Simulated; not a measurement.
**FeNi3: relaxation**

Where does the structure settle? Runs: cell and atoms relaxed (PAW).

Method: DFT PBEsol, frozen-core PAW, scalar-relativistic unless said.

6 further runs of the same task are left out: 1 that didn't finish, 5 set aside as unsound or not needed.

**1. The system as given**

The structure is cubic, space group Pm-3m (No. 221). The conventional cell has a = 3.545 Å, b = 3.545 Å, c = 3.545 Å, α = 90.00°, β = 90.00°, γ = 90.00°. Fe (site symmetry m-3m) is surrounded by 12 Ni at 2.51 Å. Ni (site symmetry 4/mmm) has 4 Fe at 2.51 Å and 8 Ni at 2.51 Å as nearest neighbours.

As a file:

```
Fe Ni
1.0
     3.54500    0.00000    0.00000
     0.00000    3.54500    0.00000
     0.00000    0.00000    3.54500
Fe Ni
1 3
Direct
  0.00000 0.00000 0.00000
  0.00000 0.50000 0.50000
  0.50000 0.00000 0.50000
  0.50000 0.50000 0.00000
```

Cartesian axes are those of the input's lattice vectors. The structure goes back to a database entry.

**2. Cell and atoms relaxed, PAW**

Input file input.yaml:

```yaml
crystal:
  lattice:
    - [3.545, 0.0, 0.0]
    - [0.0, 3.545, 0.0]
    - [0.0, 0.0, 3.545]
  atoms:
    - { symbol: Fe, position: [0.0, 0.0, 0.0], spin: 3.0 }
    - { symbol: Ni, position: [0.0, 0.5, 0.5], spin: 1.5 }
    - { symbol: Ni, position: [0.5, 0.0, 0.5], spin: 1.5 }
    - { symbol: Ni, position: [0.5, 0.5, 0.0], spin: 1.5 }
magnetization:
  spin_polarized: true
kpoints:
  mp_grid: { grid: [10, 10, 10] }
scf:
  occupations: { method: fermi_dirac, width: 0.05 }
hamiltonian:
  xc: pbesol
  pseudopotentials: { kind: paw }
relax:
  f_tol: 0.002
  max_steps: 80
  cell: {}
output:
  forces: true
  stress: true
```

Command:

```bash
dft run input.yaml --threads 2 --pin off --max-ram 8192MiB --backend cpu --events-out ev --progress --plain --runs-dir out
```

The log of the run:

```text
Engine: dft
Pseudopotentials: kind: paw
Pseudopotential: Fe, paw, valence charge 16, recommended cutoff 420 eV (normal), Fe.paw
Pseudopotential: Ni, paw, valence charge 18, recommended cutoff 420 eV (normal), Ni.paw
Functional definition: PBEsol
  exchange = pbesol_x
  correlation = pbesol_c
Crystal: 4 atoms, lattice volume = 44.550 Å³
Basis set: ecut = 420 eV, 895 PW (Γ), exchange–correlation on 48×48×48 points (8 copies of the dense FFT grid, shifted against one another)
Bands: 47, of which v1, the nominal top of the filled ones, is band 35 counted from 1 (34 counted from 0)
Symmetry: 48 space group operations
Space group: Pm-3m (ITA 221), of the structure as read, at distance tolerance 3.5e-5 Å
Magnetic group: BNS 221.92 (UNI 1594), of the structure as read, at distance tolerance 3.5e-5 Å
k-points: 56 of 1000
Non-local potential: Fe, projectors of the file, l = 0: 3, l = 1: 2, l = 2: 3, l = 3: 1
Non-local potential: Ni, projectors of the file, l = 0: 3, l = 1: 2, l = 2: 3, l = 3: 1
PAW form: soft (Blöchl's): semilocal exchange-correlation on the pseudo side does not see the compensation charge
PAW frozen core: Fe, regenerated for the run's functional, and the local potential with it (the file was generated under x = pbe(κ = 0.804, μ = 0.2195149727645171), c = pbe(β = 0.06672455060314922))
PAW frozen core: Ni, regenerated for the run's functional, and the local potential with it (the file was generated under x = pbe(κ = 0.804, μ = 0.2195149727645171), c = pbe(β = 0.06672455060314922))
PAW one-centre angular grid: Fe, 590 points (default); XC on 64 Gauss nodes
PAW one-centre angular grid: Ni, 590 points (default); XC on 64 Gauss nodes
Initial density: superposition of atomic densities (chi_scale 0.1, normalization cell)
Starting moments: Σ|m| = 7.5 μB on 4 of 4 sites
Initial wavefunctions: pseudopotential atomic-orbital guess
Functional: x = pbesol(κ = 0.804, μ = 0.12345679012345678), c = pbesol(β = 0.046)
SCF iter   1: F=—  HF=-21862.142599 eV  |F-HF|=—  |Δ(HF+E_count)|=         —  Δρ=7.07e-2 (↑7.07e-2 ↓6.17e-2)  dr2=4.19e0  dr2_m=2.35e-1  M=6.088 μB ∫|m|=6.451 μB  β_m=0.30  ethr=3.10e-3  ⟨swp⟩=5.5  Hψ=17209  notcnv=0  defer=28
Mixer restart at iter 1: flushing history
preconditioner: auto → Kerker (q_TF=auto, 2.942 Å⁻¹)  [metal: Δε(μ)=0.005 eV  Ē_g=9.766 eV  σ=0.050 eV  W_gap=0.02  n_scr=18 (ndim 8)  ℏωp=34.3 eV  f_vac=0.000  D(μ)=2.27/eV (n_scr^D=18)]
spin=Collinear: Kerker preconditioning applied to the charge; magnetization (m = ρ↑ − ρ↓) channel mixes plain (no charge-response kernel on spin).
SCF iter   2: F=—  HF=-21860.875126 eV  |F-HF|=—  |Δ(HF+E_count)|=    1.27e0  Δρ=4.05e-2 (↑2.20e-2 ↓4.05e-2)  dr2=3.83e-1  dr2_m=2.97e-1  M=5.887 μB ∫|m|=6.282 μB  β_m=0.33  ethr=3.10e-3  ⟨swp⟩=2.3  Hψ=8671  notcnv=0  defer=375
SCF iter   3: F=—  HF=-21861.950314 eV  |F-HF|=—  |Δ(HF+E_count)|=    1.08e0  Δρ=3.58e-2 (↑1.86e-2 ↓3.58e-2)  dr2=1.26e-1  dr2_m=2.76e-1  M=5.718 μB ∫|m|=6.150 μB  β_m=0.43  ethr=5.47e-4  ⟨swp⟩=2.4  Hψ=7123  notcnv=0  defer=378
SCF iter   4: F=—  HF=-21863.485280 eV  |F-HF|=—  |Δ(HF+E_count)|=         —  Δρ=6.68e-2 (↑2.60e-2 ↓6.68e-2)  dr2=6.07e-1  dr2_m=8.61e-1  M=5.033 μB ∫|m|=5.476 μB  β_m=0.67  ethr=1.81e-4  ⟨swp⟩=2.7  Hψ=9359  notcnv=0  defer=385
Mixer restart at iter 4: flushing history
SCF iter   5: F=—  HF=-21864.022859 eV  |F-HF|=—  |Δ(HF+E_count)|=   5.38e-1  Δρ=2.77e-2 (↑2.77e-2 ↓1.16e-2)  dr2=9.81e-2  dr2_m=1.28e-1  M=4.942 μB ∫|m|=5.397 μB  β_m=0.75  ethr=1.81e-4  ⟨swp⟩=3.0  Hψ=11029  notcnv=0  defer=379
SCF iter   6: F=—  HF=-21864.142346 eV  |F-HF|=—  |Δ(HF+E_count)|=   1.19e-1  Δρ=4.14e-2 (↑1.04e-2 ↓4.14e-2)  dr2=7.91e-1  dr2_m=1.08e-1  M=4.769 μB ∫|m|=5.221 μB  β_m=0.60  ethr=1.40e-4  ⟨swp⟩=3.0  Hψ=11821  notcnv=0  defer=378  recentre
SCF iter   7: F=—  HF=-21864.046728 eV  |F-HF|=—  |Δ(HF+E_count)|=   9.56e-2  Δρ=3.82e-3 (↑3.82e-3 ↓3.64e-3)  dr2=5.91e-3  dr2_m=1.40e-3  M=4.786 μB ∫|m|=5.236 μB  β_m=0.74  ethr=1.40e-4  ⟨swp⟩=3.0  Hψ=11030  notcnv=0  defer=378
SCF iter   8: F=—  HF=-21864.045381 eV  |F-HF|=—  |Δ(HF+E_count)|=   1.35e-3  Δρ=3.21e-3 (↑1.41e-3 ↓3.21e-3)  dr2=5.91e-3  dr2_m=5.73e-4  M=4.787 μB ∫|m|=5.234 μB  β_m=0.72  ethr=8.44e-6  ⟨swp⟩=2.0  Hψ=10564  notcnv=0  defer=381
SCF iter   9: F=—  HF=-21864.046465 eV  |F-HF|=—  |Δ(HF+E_count)|=   1.08e-3  Δρ=2.18e-3 (↑1.39e-3 ↓2.18e-3)  dr2=2.86e-3  dr2_m=3.20e-4  M=4.794 μB ∫|m|=5.241 μB  β_m=0.86  ethr=8.44e-6  ⟨swp⟩=2.0  Hψ=8655  notcnv=0  defer=381
SCF iter  10: F=—  HF=-21864.046157 eV  |F-HF|=—  |Δ(HF+E_count)|=   3.08e-4  Δρ=2.74e-4 (↑2.34e-4 ↓2.74e-4)  dr2=7.04e-5  dr2_m=4.18e-7  M=4.790 μB ∫|m|=5.238 μB  β_m=0.93  ethr=4.09e-6  ⟨swp⟩=2.1  Hψ=7014  notcnv=0  defer=381
SCF iter  11: F=—  HF=-21864.046212 eV  |F-HF|=—  |Δ(HF+E_count)|=   5.55e-5  Δρ=4.81e-4 (↑6.58e-5 ↓4.81e-4)  dr2=8.60e-5  dr2_m=2.31e-5  M=4.789 μB ∫|m|=5.237 μB  β_m=0.93  ethr=1.01e-7  ⟨swp⟩=2.7  Hψ=7907  notcnv=0  defer=381
SCF iter  12: F=—  HF=-21864.046219 eV  |F-HF|=—  |Δ(HF+E_count)|=   6.65e-6  Δρ=9.56e-5 (↑5.16e-5 ↓9.56e-5)  dr2=7.38e-6  dr2_m=2.99e-7  M=4.789 μB ∫|m|=5.237 μB  β_m=0.97  ethr=1.01e-7  ⟨swp⟩=2.0  Hψ=6571  notcnv=0  defer=381
SCF iter  13: F=—  HF=-21864.046219 eV  |F-HF|=—  |Δ(HF+E_count)|=   4.55e-8  Δρ=3.39e-5 (↑1.33e-5 ↓3.39e-5)  dr2=6.61e-7  dr2_m=5.81e-8  M=4.789 μB ∫|m|=5.237 μB  β_m=0.98  ethr=1.05e-8  ⟨swp⟩=2.2  Hψ=7628  notcnv=0  defer=381
SCF iter  14: F=—  HF=-21864.046219 eV  |F-HF|=—  |Δ(HF+E_count)|=   5.32e-8  Δρ=1.25e-5 (↑6.55e-6 ↓1.25e-5)  dr2=1.20e-7  dr2_m=7.64e-9  M=4.789 μB ∫|m|=5.237 μB  β_m=0.99  ethr=9.44e-10  ⟨swp⟩=2.0  Hψ=6534  notcnv=0  defer=381
SCF iter  15: F=—  HF=-21864.046219 eV  |F-HF|=—  |Δ(HF+E_count)|=   3.26e-9  Δρ=1.89e-6 (↑1.89e-6 ↓1.48e-6)  dr2=3.09e-9  dr2_m=3.25e-11  M=4.789 μB ∫|m|=5.237 μB  β_m=0.88  ethr=1.72e-10  ⟨swp⟩=1.9  Hψ=6659  notcnv=0  defer=381
SCF iter  16: F=-21864.046219 eV  HF=-21864.046219 eV  |F-HF|=4.47e-10  |Δ(HF+E_count)|=  8.33e-10  Δρ=7.99e-7 (↑5.56e-7 ↓7.99e-7)  dr2=4.90e-10  dr2_m=1.56e-11  M=4.789 μB ∫|m|=5.237 μB  ethr=4.41e-12  ⟨swp⟩=1.8  Hψ=14881  notcnv=0
SCF 1 converged in 16 iterations: F = -21864.046219 eV  dr2 = 4.90e-10
relax step   1: F+E_penalty+E_count = -21864.04621901 eV  Δ(F+E_penalty+E_count) = +0.000e0 eV  max|allowed force component| = 6.120e-29 eV/Å  Δτ_max = 0.0000 Å  P = -9.724 GPa  Ω = 44.550 Å³  (16 SCF iters, dr2 threshold 1.00e-7 eV, accepted)
Crystal: 4 atoms, lattice volume = 43.357 Å³
Basis set: ecut = 420 eV, 847 PW (Γ), exchange–correlation on 48×48×48 points (8 copies of the dense FFT grid, shifted against one another)
Initial density: handed on by an earlier stage of this run
Starting moments: Σ|m| = 7.5 μB on 4 of 4 sites; this step starts from the density that it was given
Initial wavefunctions: those handed on with the density
iter 1 solved again at ethr=3.59e-5 eV; its pass at ethr=3.10e-3 eV (dr2=2.51e-2 eV) is discarded
SCF iter   1: F=—  HF=-21864.103746 eV  |F-HF|=—  |Δ(HF+E_count)|=         —  Δρ=6.30e-3 (↑6.30e-3 ↓3.96e-3)  dr2=2.53e-2  dr2_m=1.60e-3  M=4.779 μB ∫|m|=5.202 μB  β_m=0.30  ethr=3.59e-5  ⟨swp⟩=2.0  Hψ=22372  notcnv=0
preconditioner: auto → Kerker (q_TF=auto, 2.955 Å⁻¹)  [metal: Δε(μ)=0.005 eV  Ē_g=10.345 eV  σ=0.050 eV  W_gap=0.02  n_scr=18 (ndim 8)  ℏωp=34.8 eV  f_vac=0.000  D(μ)=2.96/eV (n_scr^D=26)]
spin=Collinear: Kerker preconditioning applied to the charge; magnetization (m = ρ↑ − ρ↓) channel mixes plain (no charge-response kernel on spin).
SCF iter   2: F=—  HF=-21864.095850 eV  |F-HF|=—  |Δ(HF+E_count)|=   7.90e-3  Δρ=2.61e-3 (↑2.61e-3 ↓1.03e-3)  dr2=3.23e-3  dr2_m=6.32e-4  M=4.775 μB ∫|m|=5.201 μB  β_m=0.37  ethr=3.59e-5  ⟨swp⟩=2.2  Hψ=7899  notcnv=0
SCF iter   3: F=—  HF=-21864.096308 eV  |F-HF|=—  |Δ(HF+E_count)|=   4.58e-4  Δρ=1.06e-3 (↑1.06e-3 ↓6.85e-4)  dr2=2.55e-4  dr2_m=2.24e-4  M=4.769 μB ∫|m|=5.197 μB  β_m=0.51  ethr=4.62e-6  ⟨swp⟩=1.1  Hψ=5308  notcnv=0
SCF iter   4: F=—  HF=-21864.098616 eV  |F-HF|=—  |Δ(HF+E_count)|=   2.31e-3  Δρ=9.43e-4 (↑3.36e-4 ↓9.43e-4)  dr2=2.37e-4  dr2_m=7.62e-5  M=4.760 μB ∫|m|=5.190 μB  β_m=0.75  ethr=3.64e-7  ⟨swp⟩=2.0  Hψ=8050  notcnv=0
SCF iter   5: F=—  HF=-21864.099962 eV  |F-HF|=—  |Δ(HF+E_count)|=   1.35e-3  Δρ=8.17e-4 (↑3.89e-4 ↓8.17e-4)  dr2=3.76e-4  dr2_m=2.61e-5  M=4.754 μB ∫|m|=5.185 μB  β_m=0.88  ethr=3.39e-7  ⟨swp⟩=2.0  Hψ=7100  notcnv=0
SCF iter   6: F=—  HF=-21864.100517 eV  |F-HF|=—  |Δ(HF+E_count)|=   5.55e-4  Δρ=2.44e-4 (↑2.44e-4 ↓1.37e-4)  dr2=1.57e-5  dr2_m=6.35e-6  M=4.747 μB ∫|m|=5.177 μB  β_m=0.94  ethr=3.39e-7  ⟨swp⟩=2.0  Hψ=9144  notcnv=0
SCF iter   7: F=—  HF=-21864.100519 eV  |F-HF|=—  |Δ(HF+E_count)|=   1.77e-6  Δρ=3.95e-5 (↑3.95e-5 ↓3.87e-5)  dr2=1.87e-6  dr2_m=2.71e-7  M=4.747 μB ∫|m|=5.176 μB  β_m=0.97  ethr=2.24e-8  ⟨swp⟩=2.2  Hψ=7607  notcnv=0
SCF iter   8: F=—  HF=-21864.100520 eV  |F-HF|=—  |Δ(HF+E_count)|=   5.84e-7  Δρ=3.47e-5 (↑7.44e-6 ↓3.47e-5)  dr2=3.23e-7  dr2_m=1.26e-7  M=4.746 μB ∫|m|=5.176 μB  β_m=0.98  ethr=2.67e-9  ⟨swp⟩=2.0  Hψ=7187  notcnv=0
SCF iter   9: F=—  HF=-21864.100520 eV  |F-HF|=—  |Δ(HF+E_count)|=   7.29e-7  Δρ=3.91e-5 (↑1.20e-5 ↓3.91e-5)  dr2=6.51e-7  dr2_m=1.15e-7  M=4.746 μB ∫|m|=5.176 μB  β_m=0.99  ethr=4.61e-10  ⟨swp⟩=2.0  Hψ=8469  notcnv=0
SCF iter  10: F=—  HF=-21864.100521 eV  |F-HF|=—  |Δ(HF+E_count)|=   2.88e-7  Δρ=1.55e-5 (↑6.67e-6 ↓1.55e-5)  dr2=8.22e-8  dr2_m=3.33e-8  M=4.746 μB ∫|m|=5.175 μB  β_m=1.00  ethr=4.61e-10  ⟨swp⟩=2.0  Hψ=7426  notcnv=0
SCF iter  11: F=-21864.100521 eV  HF=-21864.100521 eV  |F-HF|=9.61e-8  |Δ(HF+E_count)|=   1.18e-7  Δρ=1.19e-5 (↑7.46e-6 ↓1.19e-5)  dr2=9.88e-8  dr2_m=2.19e-9  M=4.746 μB ∫|m|=5.175 μB  ethr=1.17e-10  ⟨swp⟩=2.0  Hψ=15594  notcnv=0
SCF 2 converged in 11 iterations: F = -21864.100521 eV  dr2 = 9.88e-8
relax step   2: F+E_penalty+E_count = -21864.10052054 eV  Δ(F+E_penalty+E_count) = -5.430e-2 eV  max|allowed force component| = 5.417e-29 eV/Å  Δτ_max = 0.0000 Å  P = -4.586 GPa  Ω = 43.357 Å³  energy of the carried Pulay correction = +4.737e-4 eV  (11 SCF iters, dr2 threshold 4.00e-7 eV, accepted)
Crystal: 4 atoms, lattice volume = 42.345 Å³
Basis set: ecut = 420 eV, 799 PW (Γ), exchange–correlation on 48×48×48 points (8 copies of the dense FFT grid, shifted against one another)
iter 1 solved again at ethr=2.93e-5 eV; its pass at ethr=3.10e-3 eV (dr2=2.05e-2 eV) is discarded
SCF iter   1: F=—  HF=-21864.116274 eV  |F-HF|=—  |Δ(HF+E_count)|=         —  Δρ=5.51e-3 (↑5.51e-3 ↓3.79e-3)  dr2=2.03e-2  dr2_m=1.13e-3  M=4.742 μB ∫|m|=5.150 μB  β_m=0.30  ethr=2.93e-5  ⟨swp⟩=2.0  Hψ=22203  notcnv=0
preconditioner: auto → Kerker (q_TF=auto, 2.967 Å⁻¹)  [metal: Δε(μ)=0.002 eV  Ē_g=10.565 eV  σ=0.050 eV  W_gap=0.01  n_scr=18 (ndim 8)  ℏωp=35.2 eV  f_vac=0.000  D(μ)=2.81/eV (n_scr^D=26)]
spin=Collinear: Kerker preconditioning applied to the charge; magnetization (m = ρ↑ − ρ↓) channel mixes plain (no charge-response kernel on spin).
SCF iter   2: F=—  HF=-21864.110061 eV  |F-HF|=—  |Δ(HF+E_count)|=   6.21e-3  Δρ=2.24e-3 (↑2.24e-3 ↓9.78e-4)  dr2=2.54e-3  dr2_m=4.22e-4  M=4.739 μB ∫|m|=5.149 μB  β_m=0.37  ethr=2.89e-5  ⟨swp⟩=2.2  Hψ=7928  notcnv=0
SCF iter   3: F=—  HF=-21864.110599 eV  |F-HF|=—  |Δ(HF+E_count)|=   5.38e-4  Δρ=8.89e-4 (↑8.89e-4 ↓5.72e-4)  dr2=1.97e-4  dr2_m=1.44e-4  M=4.734 μB ∫|m|=5.146 μB  β_m=0.50  ethr=3.62e-6  ⟨swp⟩=1.2  Hψ=5351  notcnv=0
```

(Part 1 of 2 ends here.)

Wall-clock times with 4 atoms in the input: PBEsol relaxation, 32 s on 2 threads of Intel Xeon Platinum 8488C (Sapphire Rapids); PBEsol elastic-constant run (4 runs), 1.7 to 16 min each on 2 threads of Arm Neoverse V2. This isn't a like-for-like benchmark. The hosts were shared, and the program was a development build.
